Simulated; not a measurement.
# Ni2Ge: properties of a relaxed candidate, part 2 of 2

Aim: for this structure of Ni2Ge, see whether it has a gap, which orbitals make up the states near it and how charge is shared, tighten the relaxation and compute its phonons.

DFT PBE, scalar-relativistic, plane waves, PAW.

**3. Variant: occupations.method methfessel_paxton**

input.yaml

```yaml
crystal:
  lattice:
    - [4.0275741187, 0.0, 0.0]
    - [-2.0137870593, 3.4879815024, 0.0]
    - [0.0, 0.0, 5.1009858895]
  atoms:
    - { symbol: Ni, position: [0.6666666667, 0.3333333333, 0.25] }
    - { symbol: Ni, position: [0.3333333333, 0.6666666667, 0.75] }
    - { symbol: Ni, position: [0.0, 0.0, 0.0] }
    - { symbol: Ni, position: [0.0, 0.0, 0.5] }
    - { symbol: Ge, position: [0.6666666667, 0.3333333333, 0.75] }
    - { symbol: Ge, position: [0.3333333333, 0.6666666667, 0.25] }
basis:
  ecutwfc: 420
kpoints:
  mp_grid: { grid: [12, 12, 8] }
hamiltonian:
  xc: pbe
scf:
  occupations: { method: methfessel_paxton, width: 0.1 }
output:
  forces: true
  eigenvalues: true
  stress: true
```

The run is started by

```sh
$ dft run input.yaml --threads 1 --pin off --max-ram 2560MiB --backend cpu --events-out ev --progress --plain --runs-dir out
```

Standard output, shortened:

```text
Warning: RAYON_NUM_THREADS=1 ignored (pool sized by the plan → 1); use --threads N
[...]
Pseudopotentials: kind: paw
Pseudopotential: Ni, paw, valence charge 18, recommended cutoff 420 eV (normal), Ni.paw
Pseudopotential: Ge, paw, valence charge 14, recommended cutoff 420 eV (normal), Ge.paw
Functional definition: PBE
[...]
Crystal: 6 atoms, lattice volume = 71.659 Å³
Basis set: ecut = 420 eV, 1409 PW (Γ), exchange–correlation on 54×54×72 points (8 copies of the dense FFT grid, shifted against one another)
Bands: 60, of which v1, the nominal top of the filled ones, is band 50 counted from 1 (49 counted from 0)
Symmetry: 24 space group operations
Space group: P63/mmc (ITA 194), of the structure as read, at distance tolerance 4.2e-5 Å
k-points: 95 of 1152
[...]
SCF converged after 8 iterations
Stability not checked: this state was not tested for a lower state beside it, because cold or Methfessel-Paxton smearing, or corrected tetrahedra, fill the levels in a way that the test cannot read (fill_not_monotonic; see scf.lower_state_search)
Free energy (F): -31950.460230 eV
[...]
E sigma→0 (E₀):  -31950.460057 eV
Entropy (-TS):   -0.000694 eV (-0.116 meV/atom)
Fermi energy:    17.418815 eV
[...]
--- Forces (eV/Å), atoms counted from 1 ---
  atom   1  Ni    -0.00000000    -0.00000000     0.00000000
  atom   2  Ni     0.00000000     0.00000000     0.00000000
  atom   3  Ni     0.00000000     0.00000000    -0.00000000
  atom   4  Ni     0.00000000     0.00000000    -0.00000000
  atom   5  Ge     0.00000000     0.00000000     0.00000000
  atom   6  Ge    -0.00000000     0.00000000     0.00000000
[...]
--- Stress (GPa, compression-positive) ---
       -0.032396       0.000000       0.000000
        0.000000      -0.032396       0.000000
        0.000000       0.000000      -0.044627
  P = ⅓ Tr σ = -0.0365 GPa (-0.365 kbar)
--- Band table (eV; the first three rows and the last of 95) ---
[...]
```

Run time: 11 s. Hardware: 1 thread of Intel Xeon 6975P-C (Granite Rapids), shared host; peak memory 0.62 GiB.

```
    run     ending       energy change  pressure (GPa)  gap (eV)  force (eV/Å)  cycles  time
 step 2  converged                   0             0.0      0.00          0.00       8  80 s
variant  converged  0.0 meV/atom (σ→0)             0.0      0.00          0.00       8  11 s
```

Changing the smearing hardly moves the energy: 0.0 meV/atom.

**4. A stricter relaxation, on the response runs' mesh and smearing**

input.yaml

```yaml
crystal:
  lattice:
    - [4.0275741187, 0.0, 0.0]
    - [-2.0137870593, 3.4879815024, 0.0]
    - [0.0, 0.0, 5.1009858895]
  atoms:
    - { symbol: Ni, position: [0.6666666667, 0.3333333333, 0.25] }
    - { symbol: Ni, position: [0.3333333333, 0.6666666667, 0.75] }
    - { symbol: Ni, position: [0.0, 0.0, 0.0] }
    - { symbol: Ni, position: [0.0, 0.0, 0.5] }
    - { symbol: Ge, position: [0.6666666667, 0.3333333333, 0.75] }
    - { symbol: Ge, position: [0.3333333333, 0.6666666667, 0.25] }
basis:
  ecutwfc: 420
kpoints:
  mp_grid: { grid: [12, 12, 8] }
hamiltonian:
  xc: pbe
scf:
  occupations: { method: fermi_dirac, width: 0.15 }
output:
  forces: true
  stress: true
  eigenvalues: true
relax:
  adjacent_minimum: "off"
  f_tol: 0.001
  max_steps: 60
  cell: { stress_tol: 0.01 }
```

The run is started by

```sh
$ dft run input.yaml --threads 1 --pin off --max-ram 2560MiB --backend cpu --events-out ev --progress --plain --runs-dir out
```

Standard output, shortened:

```text
Warning: RAYON_NUM_THREADS=1 ignored (pool sized by the plan → 1); use --threads N
band count auto-derived: 61 (N_el = 100.0; filled up to band 50; 60 by the electrons, moments and atoms)
[...]
[... 4 set-up lines as earlier in the session ...]
[...]
Crystal: 6 atoms, lattice volume = 71.659 Å³
Basis set: ecut = 420 eV, 1409 PW (Γ), exchange–correlation on 54×54×72 points (8 copies of the dense FFT grid, shifted against one another)
Bands: 61, of which v1, the nominal top of the filled ones, is band 50 counted from 1 (49 counted from 0)
[... 2 set-up lines as earlier in the session ...]
k-points: 95 of 1152
[...]
        0.000000       0.000000      -0.001411
  P = ⅓ Tr σ = -0.0002 GPa (-0.002 kbar)
--- Band table (eV; the first three rows and the last of 95) ---
[...]
--- Relaxed structure (3 steps of the walk, 3 accepted, 1 SCFs on fresh bases) ---
  F+E_penalty+E_count = -31950.59903688 eV   max|allowed force component| = 4.009e-17 eV/Å   (the final SCF, on the basis selected at the relaxed cell)
  cell:  # Å, volume = 71.8195 Å³
    - [4.030304666894768, -2.88870507713648e-11, 0.0]
    - [-2.015152333422367, 3.490346226536292, 0.0]
    - [0.0, 0.0, 5.105470690372603]
  atoms:
    - { symbol: Ni, position: [0.6666666666666666, 0.33333333333333326, 0.24999999999999997] }
    - { symbol: Ni, position: [0.33333333333333326, 0.6666666666666665, 0.75] }
    - { symbol: Ni, position: [8.298647747502353e-36, 8.627527227531997e-36, 1.5731680650463562e-36] }
    - { symbol: Ni, position: [-2.4628900193656842e-37, 7.477190263799501e-36, 0.49999999999999994] }
    - { symbol: Ge, position: [0.6666666666666666, 0.33333333333333326, 0.75] }
    - { symbol: Ge, position: [0.33333333333333326, 0.6666666666666665, 0.24999999999999997] }
```

Wall time 51 s (1 thread of Intel Xeon 6975P-C (Granite Rapids), shared host); peak memory 0.64 GiB.

The steps of the relaxation:

```csv
step,energy from step 1 (eV/cell),largest force component (eV/Å),pressure (GPa),volume (Å³)
1,0.0000,0.0000,0.39,71.66
2,-0.0001,0.0000,0.14,71.76
3,-0.0001,0.0000,0.00,71.82
4,-0.0002,0.0000,0.00,71.82
```

Step 1 is the start. Step 4 repeats the geometry before it on a plane-wave basis chosen anew for that cell, so its energy need not be comparable with the rows above.

|  | before | after | change |
| --- | --- | --- | --- |
| a (Å) | 4.028 | 4.030 | +0.1 % |
| b (Å) | 4.028 | 4.030 | +0.1 % |
| c (Å) | 5.101 | 5.105 | +0.1 % |
| volume (Å³/atom) | 11.94 | 11.97 | +0.2 % |
| shortest distance (Å) | 2.325 | 2.327 | +0.1 % |
| space group (0.01 Å) | P6_3/mmc | P6_3/mmc | same |

The run keeps the 24 symmetry operations of the start, so it could not have lowered the symmetry.

**5. Force constants and dispersion**

Changes to input.yaml since step 4:

```diff
@@ -2,5 +2,5 @@
   lattice:
-    - [4.0275741187, 0.0, 0.0]
-    - [-2.0137870593, 3.4879815024, 0.0]
-    - [0.0, 0.0, 5.1009858895]
+    - [4.0303046669, 0.0, 0.0]
+    - [-2.0151523334, 3.4903462265, 0.0]
+    - [0.0, 0.0, 5.1054706904]
   atoms:
@@ -21,9 +21,13 @@
 output:
-  forces: true
-  stress: true
   eigenvalues: true
-relax:
-  adjacent_minimum: "off"
-  f_tol: 0.001
-  max_steps: 60
-  cell: { stress_tol: 0.01 }
+phonons:
+  method: dfpt
+  eigenvectors: true
+  qmesh: [2, 2, 1]
+  temperatures: { t_max: 1000, t_step: 100 }
+  qpath:
+    path:
+      - [[0.0, 0.0, 0.0], [0.5, 0.0, 0.0], [0.33333333, 0.33333333, 0.0], [0.0, 0.0, 0.0], [0.0, 0.0, 0.5], [0.5, 0.0, 0.5], [0.33333333, 0.33333333, 0.5], [0.0, 0.0, 0.5]]
+      - [[0.5, 0.0, 0.5], [0.5, 0.0, 0.0]]
+      - [[0.33333333, 0.33333333, 0.5], [0.33333333, 0.33333333, 0.0]]
+    npoints: 8
```

The run is started by

```sh
$ dft run input.yaml --threads 1 --pin off --max-ram 2560MiB --backend cpu --events-out ev --progress --plain --runs-dir out
```

Standard output, shortened:

```text
Warning: RAYON_NUM_THREADS=1 ignored (pool sized by the plan → 1); use --threads N
band count auto-derived: 61 (N_el = 100.0; filled up to band 50; 60 by the electrons, moments and atoms)
[...]
[... 4 set-up lines as earlier in the session ...]
[...]
Crystal: 6 atoms, lattice volume = 71.819 Å³
Basis set: ecut = 420 eV, 1409 PW (Γ), exchange–correlation on 54×54×72 points (8 copies of the dense FFT grid, shifted against one another)
Bands: 61, of which v1, the nominal top of the filled ones, is band 50 counted from 1 (49 counted from 0)
[... 1 set-up line as earlier in the session ...]
k-points: 95 of 1152
[...]
SCF iter   1: F=—  HF=-31950.601707 eV  |F-HF|=—  |Δ(HF+E_count)|=         —  Δρ=1.08e-2  dr2=6.06e-2  ethr=1.77e-3  ⟨swp⟩=5.3  Hψ=18402  notcnv=0  defer=113
[...]
WARN: eigensolver did not converge (k=32): 1 band(s) unlocked after 20 sweeps at ethr=2.27e-12 eV (storage-precision floor; scheduled 1.00e-12 eV) (lowest unlocked band 60, counted from 0; max residual 7.90e-6 eV among the unlocked bands, 7.90e-6 eV over every band; other slots of this [...]
--- Phonons (arbitrary-q DFPT): 2 irreducible q on the 2×2×1 mesh ---
  q = [0.0000, 0.0000, 0.0000] (star 1, of the zone-centre solve; hermiticity 5.84e-6, symmetrization 4.29e-10): -0.00 0.00 0.00 90.29 90.29 93.07 111.97 113.82 113.82 158.36 169.33 169.33 196.45 248.43 276.21 276.21 281.11 281.11
  q = [0.0000, -0.5000, 0.0000] (star 3, 9 solved perturbations in 2250 linear systems a pass and spin channel, the states on 320 of 1152 k-point pairs; hermiticity 3.60e-6, symmetrization 3.44e-10): -41.22 27.40 65.03 84.57 109.24 115.14 128.97 140.33 141.22 146.18 175.29 191.23 198.91 [...]
  sum rule: each row above includes the acoustic sum rule's correction from the zone centre's row sums; it moved no ω² by more than (1.81 cm⁻¹)²
  mesh force constants: q→R imaginary residual 1.54e-17; ASR residual 7.106e-4 → 0.000e0 eV/Å²; symmetrization residual 7.105e-15 eV/Å²
  interpolated dispersion: 75 rows × 18 modes
  density of states and harmonic sums: on the 18×18×12 q-mesh, interpolated from the force constants of a 2×2×1 supercell (no non-analytic term)
  largest difference from the sums on the solved wave vectors: F 2.85e-1 eV, S 4.00e-4 and C_V 1.15e-4 eV/K
[...]
```

Run time: 44 min. Hardware: 1 thread of Intel Xeon 6975P-C (Granite Rapids), shared host; peak memory 2.4 GiB.

Frequencies at the path's corners, from the force constants of the 2×2×1 mesh (cm⁻¹):

```
point                                                           frequencies
    M  41i 27 65 85 109 115 129 140 141 146 175 191 199 217 253 271 274 296
    K   19 19 80 86 108 108 122 122 127 180 180 205 205 229 236 236 294 294
    A   47 47 47 47 110 110 142 142 151 151 151 151 203 203 278 278 278 278
    L   56 56 80 80 115 115 131 131 161 161 186 186 191 191 255 255 285 285
    H   53 53 82 82 112 112 137 137 156 156 189 189 208 208 233 233 292 292
```

Phonon density of states in bins of 10 cm⁻¹:

bin centre (cm⁻¹), share of modes (%) and a bar:
```
      -40        0.1 
      -30        0.2 #
      -20        0.2 #
      -10        0.2 #
        0        0.2 
       10        0.3 #
       20        0.6 ##
       30        1.7 #######
       40        2.5 ##########
       50        3.6 ###############
       60        3.0 ############
       70        2.5 ##########
       80        4.7 ###################
       90        2.5 ##########
      100        0.8 ###
      110        7.4 ##############################
      120        5.8 ########################
      130        7.0 ############################
      140        4.1 #################
      150        4.9 ####################
      160        5.8 ########################
      170        3.4 ##############
      180        3.5 ##############
      190        4.5 ##################
      200        2.9 ############
      210        1.3 #####
      220        1.6 ######
      230        1.4 ######
      240        1.9 #######
      250        2.8 ###########
      260        3.1 #############
      270        2.9 ############
      280        6.0 ########################
      290        6.2 #########################
      300        0.1
```

With imaginary modes the harmonic sums leave part of the spectrum out, so they are not quoted.

**6. What came out**

What follows sums up all 2 parts.

| quantity | value |
| --- | --- |
| gap | none (metal) |
| states at the Fermi level | 3.96 per eV per cell |
| Bader charges | Ni -0.19 to +0.02, Ge +0.18 e |
| highest frequency on the q mesh | 296 cm⁻¹ |
| lowest mode on the q mesh | 41i cm⁻¹ at q = (0.000, -0.500, 0.000) |

**Reading.** There is no gap at this level. Of the projected weight within 0.25 eV of the Fermi level, the largest part is Ni 3d (77 %). Charge transfer between the atoms is small (Bader charges up to 0.2 e). The structure is dynamically unstable: at q = (0.00, -0.50, 0.00) a mode is imaginary, 41i cm⁻¹, so a larger cell with that distortion lies lower. The q mesh is coarse, so values between its points are rough. For a metal these values are sensitive to the k mesh.
